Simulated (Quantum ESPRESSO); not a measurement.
# CdPd (P4/mmm) in Quantum ESPRESSO: equation of state

How stiff is CdPd in PBE, and what volume does it want? The cell is scaled to several volumes.

Program: Quantum ESPRESSO 7.5. These are calculated values, not measurements. Logs are shortened: lines on timing, memory, paths and dates and some standing lists are left out, and cuts for length are marked.

## (1) Starting point

Symmetry: P4/mmm, No. 123, tetragonal system. Conventional cell: a = 3.028 Å, b = 3.028 Å, c = 3.631 Å, α = 90.00°, β = 90.00°, γ = 90.00°. Cd (site symmetry 4/mmm) has 8 Pd at 2.81 Å and 4 Cd at 3.03 Å as nearest neighbours. Around Pd (site symmetry 4/mmm) lie 8 Cd at 2.81 Å and 4 Pd at 3.03 Å.

## (2) Single point, PBE, 15.64 Å³/atom

pw.in

```
&CONTROL
  calculation = 'scf'
  prefix = 'pwscf'
  outdir = './tmp'
  pseudo_dir = './pseudo'
  tprnfor = .true.
  tstress = .true.
  disk_io = 'nowf'
/
&SYSTEM
  ibrav = 0
  nat = 2
  ntyp = 2
  ecutwfc = 60
  ecutrho = 480
  nbnd = 22
  occupations = 'smearing'
  smearing = 'fd'
  degauss = 0.00367493
/
&ELECTRONS
  conv_thr = 4d-10
  electron_maxstep = 120
  mixing_beta = 0.5
/
ATOMIC_SPECIES
Cd   112.4140 Cd.pbe-dn-rrkjus_psl.0.3.1.UPF
Pd   106.4200 Pd_ONCV_PBE-1.0.oncvpsp.upf
CELL_PARAMETERS angstrom
   2.9657949027    0.0000000000    0.0000000000
   0.0000000000    2.9657949027    0.0000000000
   0.0000000000    0.0000000000    3.5568771607
ATOMIC_POSITIONS crystal
Cd     0.0000000000    0.0000000000    0.0000000000
Pd     0.5000000000    0.5000000000    0.5000000000
K_POINTS automatic
9 9 7 0 0 0
```

Potentials or basis: SSSP 1.3 efficiency PBE.

Run with:

```sh
> OMP_NUM_THREADS=1 pw.x -in pw.in > pw.out
```

pw.out:

```text
This program is part of the open-source Quantum ESPRESSO suite
     for quantum simulation of materials; please cite
         "P. Giannozzi et al., J. Phys.:Condens. Matter 21 395502 (2009);
         "P. Giannozzi et al., J. Phys.:Condens. Matter 29 465901 (2017);
         "P. Giannozzi et al., J. Chem. Phys. 152 154105 (2020);
     in publications or presentations arising from this work. More details at

     file Cd.pbe-dn-rrkjus_psl.0.3.1.UPF: wavefunction(s)  4D renormalized
     Message from routine setup:
     using ibrav=0 with symmetry is DISCOURAGED, use correct ibrav instead

     G-vector sticks info
     --------------------
     sticks:   dense  smooth     PW     G-vecs:    dense   smooth      PW
     Sum        1201     593    185                37583    13265    2203

     Using Slab Decomposition

     bravais-lattice index     =            0
     lattice parameter (alat)  =       5.6045  a.u.
     unit-cell volume          =     211.1289 (a.u.)^3
     number of atoms/cell      =            2
     number of atomic types    =            2
     number of electrons       =        30.00
     number of Kohn-Sham states=           22
     kinetic-energy cutoff     =      60.0000  Ry
     charge density cutoff     =     480.0000  Ry
     scf convergence threshold =      4.0E-10
     mixing beta               =       0.5000
     number of iterations used =            8  plain     mixing
     Exchange-correlation= PBE
                           (   1   4   3   4   0   0   0)

     celldm(1)=   5.604540  celldm(2)=   0.000000  celldm(3)=   0.000000
     celldm(4)=   0.000000  celldm(5)=   0.000000  celldm(6)=   0.000000

     crystal axes: (cart. coord. in units of alat)
               a(1) = (   1.000000   0.000000   0.000000 )
               a(2) = (   0.000000   1.000000   0.000000 )
               a(3) = (   0.000000   0.000000   1.199300 )

     reciprocal axes: (cart. coord. in units 2 pi/alat)
               b(1) = (  1.000000  0.000000  0.000000 )
               b(2) = (  0.000000  1.000000  0.000000 )
               b(3) = (  0.000000  0.000000  0.833820 )

     PseudoPot. # 1 for Cd read from file:
     Cd.pbe-dn-rrkjus_psl.0.3.1.UPF
     Pseudo is Ultrasoft + core correction, Zval = 12.0
     Generated using "atomic" code by A. Dal Corso  v.5.0.99 svn rev. 10869
     Using radial grid of 1239 points,  6 beta functions with:
                l(1) =   0
                l(2) =   0
                l(3) =   1
                l(4) =   1
                l(5) =   2
                l(6) =   2
     Q(r) pseudized with 0 coefficients

     PseudoPot. # 2 for Pd read from file:
     Pd_ONCV_PBE-1.0.oncvpsp.upf
     Pseudo is Norm-conserving, Zval = 18.0
     Generated using ONCVPSP code by D. R. Hamann
     Using radial grid of 1410 points,  6 beta functions with:
                l(1) =   0
                l(2) =   0
                l(3) =   1
                l(4) =   1
                l(5) =   2
                l(6) =   2

     atomic species   valence    mass     pseudopotential
     Cd               12.00   112.41400     Cd( 1.00)
     Pd               18.00   106.42000     Pd( 1.00)

     16 Sym. Ops., with inversion, found

   Cartesian axes

     site n.     atom                  positions (alat units)
         1        Cd     tau(   1) = (   0.0000000   0.0000000   0.0000000  )
         2        Pd     tau(   2) = (   0.5000000   0.5000000   0.5996499  )

     number of k points=    60  Fermi-Dirac smearing, width (Ry)=  0.0037
                       cart. coord. in units 2pi/alat
        k(    1) = (   0.0000000   0.0000000   0.0000000), wk =   0.0035273
        k(    2) = (   0.0000000   0.0000000   0.1191171), wk =   0.0070547
        k(    3) = (   0.0000000   0.0000000   0.2382343), wk =   0.0070547
        k(    4) = (   0.0000000   0.0000000   0.3573514), wk =   0.0070547
        k(    5) = (   0.0000000   0.1111111   0.0000000), wk =   0.0141093
        k(    6) = (   0.0000000   0.1111111   0.1191171), wk =   0.0282187
[... 52 lines left out ...]
        k(   59) = (   0.4444444   0.4444444   0.2382343), wk =   0.0282187
        k(   60) = (   0.4444444   0.4444444   0.3573514), wk =   0.0282187

     Dense  grid:    37583 G-vectors     FFT dimensions: (  40,  40,  48)

     Smooth grid:    13265 G-vectors     FFT dimensions: (  27,  27,  36)

     Initial potential from superposition of free atoms

     starting charge      29.9948, renormalised to      30.0000
     Starting wfcs are   19 randomized atomic wfcs +    3 random wfcs

     Self-consistent Calculation

     iteration #  1     ecut=    60.00 Ry     beta= 0.50
     Davidson diagonalization with overlap
     ethr =  1.00E-02,  avg # of iterations =  4.6

     Threshold (ethr) on eigenvalues was too large:
     Diagonalizing with lowered threshold

     Davidson diagonalization with overlap
     ethr =  5.57E-04,  avg # of iterations =  1.6

     total energy              =    -375.43558943 Ry
     estimated scf accuracy    <       0.16339618 Ry

     iteration #  2     ecut=    60.00 Ry     beta= 0.50
     Davidson diagonalization with overlap
     ethr =  5.45E-04,  avg # of iterations =  2.2

     total energy              =    -375.47372406 Ry
     estimated scf accuracy    <       0.14868403 Ry

     iteration #  3     ecut=    60.00 Ry     beta= 0.50
     Davidson diagonalization with overlap
     ethr =  4.96E-04,  avg # of iterations =  1.9

     total energy              =    -375.50132438 Ry
     estimated scf accuracy    <       0.00180888 Ry

     iteration #  4     ecut=    60.00 Ry     beta= 0.50
     Davidson diagonalization with overlap
     ethr =  6.03E-06,  avg # of iterations =  3.8

     total energy              =    -375.50179020 Ry
     estimated scf accuracy    <       0.00009947 Ry

     iteration #  5     ecut=    60.00 Ry     beta= 0.50
     Davidson diagonalization with overlap
     ethr =  3.32E-07,  avg # of iterations =  3.0

     total energy              =    -375.50181870 Ry
     estimated scf accuracy    <       0.00000691 Ry

     iteration #  6     ecut=    60.00 Ry     beta= 0.50
     Davidson diagonalization with overlap
     ethr =  2.30E-08,  avg # of iterations =  2.6

     total energy              =    -375.50182016 Ry
     estimated scf accuracy    <       0.00000094 Ry

     iteration #  7     ecut=    60.00 Ry     beta= 0.50
     Davidson diagonalization with overlap
     ethr =  3.12E-09,  avg # of iterations =  2.5

     total energy              =    -375.50182038 Ry
     estimated scf accuracy    <       0.00000021 Ry

     iteration #  8     ecut=    60.00 Ry     beta= 0.50
     Davidson diagonalization with overlap
     ethr =  7.16E-10,  avg # of iterations =  2.1

     total energy              =    -375.50182043 Ry
     estimated scf accuracy    <          2.6E-09 Ry

     iteration #  9     ecut=    60.00 Ry     beta= 0.50
     Davidson diagonalization with overlap
     ethr =  8.65E-12,  avg # of iterations =  4.1

     total energy              =    -375.50182043 Ry
     estimated scf accuracy    <          6.2E-10 Ry

     iteration # 10     ecut=    60.00 Ry     beta= 0.50
     Davidson diagonalization with overlap
     ethr =  2.07E-12,  avg # of iterations =  2.0

     End of self-consistent calculation

          k = 0.0000 0.0000 0.0000 (  1649 PWs)   bands (ev):

   -66.7776 -32.5407 -32.4656 -32.4656   8.0582   8.1820   8.6584   9.2637
     9.2637   9.5611  13.9066  14.3788  15.9020  15.9020  16.1690  20.9093
    26.1882  26.1882  27.6592  33.1049  33.4581  34.1304

          k = 0.0000 0.0000 0.1191 (  1645 PWs)   bands (ev):

   -66.7775 -32.5430 -32.4656 -32.4656   8.0906   8.2572   8.9605   9.2739
     9.2739   9.5724  13.8443  14.3060  15.7398  15.7398  16.1447  19.5092
    26.7476  26.7476  29.4586  32.7635  33.4045  34.3962

          k = 0.0000 0.0000 0.2382 (  1661 PWs)   bands (ev):

   -66.7773 -32.5483 -32.4654 -32.4654   8.1658   8.4250   9.2977   9.2977
     9.5980   9.8522  13.7026  13.9565  15.4017  15.4017  16.0899  17.3022
    28.2621  28.2621  32.2555  32.2828  34.1060  34.7122

          k = 0.0000 0.0000 0.3574 (  1652 PWs)   bands (ev):

   -66.7772 -32.5525 -32.4653 -32.4653   8.2285   8.5627   9.3181   9.3181
     9.6188  11.2415  12.8767  13.5869  15.1519  15.1519  16.0386  16.0459
    30.3824  30.3824  32.0044  32.6099  33.0190  33.0190

          k = 0.0000 0.1111 0.0000 (  1648 PWs)   bands (ev):

   -66.7768 -32.5397 -32.4773 -32.4647   8.1282   8.3155   8.8635   9.2100
     9.2879   9.5117  13.9747  14.4023  15.5682  15.8700  16.0121  21.5417
    24.6583  26.6573  27.7131  33.1112  34.2711  35.1269

          k = 0.0000 0.1111 0.1191 (  1649 PWs)   bands (ev):

   -66.7768 -32.5420 -32.4772 -32.4647   8.1588   8.3833   9.0268   9.2852
     9.3518   9.5226  13.9264  14.3378  15.4070  15.6931  16.0518  20.0712
    25.1537  27.1721  29.5467  32.7692  33.9867  35.1073

          k = 0.0000 0.1111 0.2382 (  1652 PWs)   bands (ev):

   -66.7766 -32.5472 -32.4770 -32.4645   8.2273   8.5417   9.1179   9.2889
     9.5366  10.1442  13.8054  13.9909  15.1614  15.4201  16.0330  17.7695
    26.4319  28.5910  31.7939  32.4756  33.3188  34.6490

          k = 0.0000 0.1111 0.3574 (  1651 PWs)   bands (ev):

   -66.7764 -32.5513 -32.4768 -32.4643   8.2831   8.6756   9.1381   9.3016
     9.5372  11.4648  12.9492  13.7421  15.1910  15.2393  15.9942  16.2170
    28.0441  30.2493  30.6123  32.2862  33.2782  34.1934

          k = 0.0000 0.2222 0.0000 (  1650 PWs)   bands (ev):

   -66.7749 -32.5373 -32.5068 -32.4624   8.2570   8.6215   9.0769   9.3503
     9.3888   9.5712  14.0282  14.5706  14.9157  15.6491  15.7876  22.0103
    23.0850  27.7511  27.9518  32.7052  34.0176  34.2361

          k = 0.0000 0.2222 0.1191 (  1653 PWs)   bands (ev):

   -66.7748 -32.5395 -32.5067 -32.4623   8.2754   8.7025   8.9514   9.2969
     9.4163   9.9546  14.0029  14.5543  14.7933  15.5371  15.8750  21.2645
    22.5248  28.3584  29.7829  31.4898  33.1743  34.8257

          k = 0.0000 0.2222 0.2382 (  1649 PWs)   bands (ev):

   -66.7746 -32.5443 -32.5063 -32.4621   8.3138   8.8322   8.8843   9.2518
     9.4004  10.8161  13.8447  14.3368  14.8313  15.4497  15.9098  18.7063
    23.6393  29.2842  29.5226  32.4874  33.4426  34.2351

          k = 0.0000 0.2222 0.3574 (  1650 PWs)   bands (ev):

   -66.7745 -32.5482 -32.5059 -32.4619   8.3433   8.7795   9.0291   9.2544
     9.3464  11.8759  13.3354  14.1786  15.2866  15.4468  15.8734  16.6666
    25.1192  27.3142  31.2332  32.2015  33.6986  33.9747
[... 243 lines left out ...]
   -66.7664 -32.5542 -32.5307 -32.5257   8.2463   8.6099   8.7350   8.8662
     9.6907  13.2603  14.7381  15.1165  15.4459  15.5161  16.5213  18.5173
    24.2326  26.0638  28.4180  28.9727  30.0484  30.6632

          k = 0.3333 0.4444 0.1191 (  1663 PWs)   bands (ev):

   -66.7663 -32.5541 -32.5307 -32.5277   8.2816   8.6244   8.7398   8.9957
     9.6873  13.2197  14.3136  14.6939  15.2997  15.9189  17.1916  19.0435
    24.2163  26.0565  26.2406  28.0927  30.3932  31.5539

          k = 0.3333 0.4444 0.2382 (  1657 PWs)   bands (ev):

   -66.7662 -32.5538 -32.5324 -32.5305   8.3706   8.6397   8.7608   9.2938
     9.6868  13.1120  13.7666  14.0474  15.5124  16.1652  18.3906  20.2568
    23.3774  24.6381  25.7694  26.7549  29.2678  31.1418

          k = 0.3333 0.4444 0.3574 (  1665 PWs)   bands (ev):

   -66.7660 -32.5536 -32.5361 -32.5303   8.4774   8.6047   8.7881   9.5009
     9.7399  13.0391  13.4206  13.7084  15.7147  16.2796  19.7486  21.2266
    21.8782  23.5939  25.4062  27.3716  27.8611  29.6394

          k = 0.4444 0.4444 0.0000 (  1652 PWs)   bands (ev):

   -66.7650 -32.5520 -32.5518 -32.5236   8.0505   8.5414   8.5614   8.8391
     9.9942  13.3302  15.2682  15.4007  15.4891  16.4060  17.0554  18.1274
    23.2266  24.2222  28.6804  29.2533  29.6136  30.9568

          k = 0.4444 0.4444 0.1191 (  1658 PWs)   bands (ev):

   -66.7649 -32.5519 -32.5518 -32.5257   8.1092   8.5667   8.5822   8.9810
     9.9931  13.2862  14.6268  14.8089  15.4552  16.5814  17.9986  18.9477
    23.1212  24.2702  27.1323  28.8134  28.8342  30.3968

          k = 0.4444 0.4444 0.2382 (  1660 PWs)   bands (ev):

   -66.7647 -32.5517 -32.5516 -32.5304   8.2446   8.6285   8.6299   9.3296
     9.9897  13.1651  13.7839  13.9433  15.6936  16.6590  19.5881  20.6851
    22.8074  24.3873  25.3478  27.0597  27.0762  28.9475

          k = 0.4444 0.4444 0.3574 (  1667 PWs)   bands (ev):

   -66.7646 -32.5516 -32.5516 -32.5342   8.3602   8.6647   8.6840   9.6502
     9.9857  13.0613  13.2797  13.4442  15.9181  16.6813  21.1470  22.4568
    22.7478  23.3649  24.9314  25.3365  25.9794  27.3728

     the Fermi energy is    17.8005 ev

!    total energy              =    -375.50182043 Ry
     estimated scf accuracy    <          1.2E-10 Ry
     smearing contrib. (-TS)   =      -0.00028277 Ry
     internal energy E=F+TS    =    -375.50153766 Ry

     The total energy is F=E-TS. E is the sum of the following terms:
     one-electron contribution =    -104.49259412 Ry
     hartree contribution      =      77.86955906 Ry
     xc contribution           =     -67.93882893 Ry
     ewald contribution        =    -280.93967367 Ry

     convergence has been achieved in  10 iterations

     Forces acting on atoms (cartesian axes, Ry/au):

     atom    1 type  1   force =     0.00000000    0.00000000    0.00000000
     atom    2 type  2   force =     0.00000000    0.00000000    0.00000000

     Total force =     0.000000     Total SCF correction =     0.000000

     Computing stress (Cartesian axis) and pressure

          total   stress  (Ry/bohr**3)                   (kbar)     P=      169.95
   0.00111884   0.00000000   0.00000000          164.59        0.00        0.00
   0.00000000   0.00111884   0.00000000            0.00      164.59        0.00
   0.00000000   0.00000000   0.00122815            0.00        0.00      180.67

=------------------------------------------------------------------------------=
   JOB DONE.
=------------------------------------------------------------------------------=
```

Run time: 29 s. Hardware: 1 thread of Intel Xeon Platinum 8488C (Sapphire Rapids), shared host; peak memory 0.2 GiB.

What came out:

```
Free energy            : -5108.9625 eV
Pressure               : 17.0 GPa
Band gap on the k mesh : none (metal or under the smearing width)
```

## (3) Single point, PBE, 15.98 Å³/atom

pw.in: that of step 2 with these lines changed.

```diff
@@ -29,5 +29,5 @@
 CELL_PARAMETERS angstrom
-   2.9657949027    0.0000000000    0.0000000000
-   0.0000000000    2.9657949027    0.0000000000
-   0.0000000000    0.0000000000    3.5568771607
+   2.9866814705    0.0000000000    0.0000000000
+   0.0000000000    2.9866814705    0.0000000000
+   0.0000000000    0.0000000000    3.5819264168
 ATOMIC_POSITIONS crystal
```

Potentials or basis: SSSP 1.3 efficiency PBE.

Run with:

```sh
> OMP_NUM_THREADS=1 pw.x -in pw.in > pw.out
```

Wall time 31 s (1 thread of Intel Xeon Platinum 8488C (Sapphire Rapids), shared host); peak memory 0.2 GiB.

The run converged. Its results:

| Property | Result |
| --- | --- |
| Free energy | -5109.0253 eV |
| Pressure | 13.0 GPa |
| Band gap on the k mesh | none (metal or under the smearing width) |

## (4) Single point, PBE, 16.31 Å³/atom

pw.in: that of step 3 with these lines changed.

```diff
@@ -29,5 +29,5 @@
 CELL_PARAMETERS angstrom
-   2.9866814705    0.0000000000    0.0000000000
-   0.0000000000    2.9866814705    0.0000000000
-   0.0000000000    0.0000000000    3.5819264168
+   3.0072799247    0.0000000000    0.0000000000
+   0.0000000000    3.0072799247    0.0000000000
+   0.0000000000    0.0000000000    3.6066301382
 ATOMIC_POSITIONS crystal
```

Run with:

```sh
> OMP_NUM_THREADS=1 pw.x -in pw.in > pw.out
```

Run time: 28 s. Hardware: 1 thread of Intel Xeon Platinum 8488C (Sapphire Rapids), shared host; peak memory 0.2 GiB.

It converged, with:

```yaml
Free_energy: -5109.0725 eV
Pressure: 9.4 GPa
Band_gap_on_the_k_mesh: none (metal or under the smearing width)
```

## (5) Single point, PBE, 16.64 Å³/atom

pw.in: that of step 4 with these lines changed.

```diff
@@ -29,5 +29,5 @@
 CELL_PARAMETERS angstrom
-   3.0072799247    0.0000000000    0.0000000000
-   0.0000000000    3.0072799247    0.0000000000
-   0.0000000000    0.0000000000    3.6066301382
+   3.0276000000    0.0000000000    0.0000000000
+   0.0000000000    3.0276000000    0.0000000000
+   0.0000000000    0.0000000000    3.6310000000
 ATOMIC_POSITIONS crystal
```

Run with:

```sh
> OMP_NUM_THREADS=1 pw.x -in pw.in > pw.out
```

Run time: 29 s. Hardware: 1 thread of Intel Xeon Platinum 8488C (Sapphire Rapids), shared host; peak memory 0.21 GiB.

It converged, with:

```
Free energy            : -5109.1057 eV
Pressure               : 6.3 GPa
Band gap on the k mesh : none (metal or under the smearing width)
```

## (6) Single point, PBE, 16.97 Å³/atom

pw.in: that of step 5 with these lines changed.

```diff
@@ -29,5 +29,5 @@
 CELL_PARAMETERS angstrom
-   3.0276000000    0.0000000000    0.0000000000
-   0.0000000000    3.0276000000    0.0000000000
-   0.0000000000    0.0000000000    3.6310000000
+   3.0476509155    0.0000000000    0.0000000000
+   0.0000000000    3.0476509155    0.0000000000
+   0.0000000000    0.0000000000    3.6550470584
 ATOMIC_POSITIONS crystal
```

Potentials or basis: SSSP 1.3 efficiency PBE.

Run with:

```sh
> OMP_NUM_THREADS=1 pw.x -in pw.in > pw.out
```

Run time: 38 s. Hardware: 1 thread of Intel Xeon Platinum 8488C (Sapphire Rapids), shared host; peak memory 0.21 GiB.

It converged, with:

```
Free energy            : -5109.1267 eV
Pressure               : 3.5 GPa
Band gap on the k mesh : none (metal or under the smearing width)
```

(Part 1 of 2 ends here.)
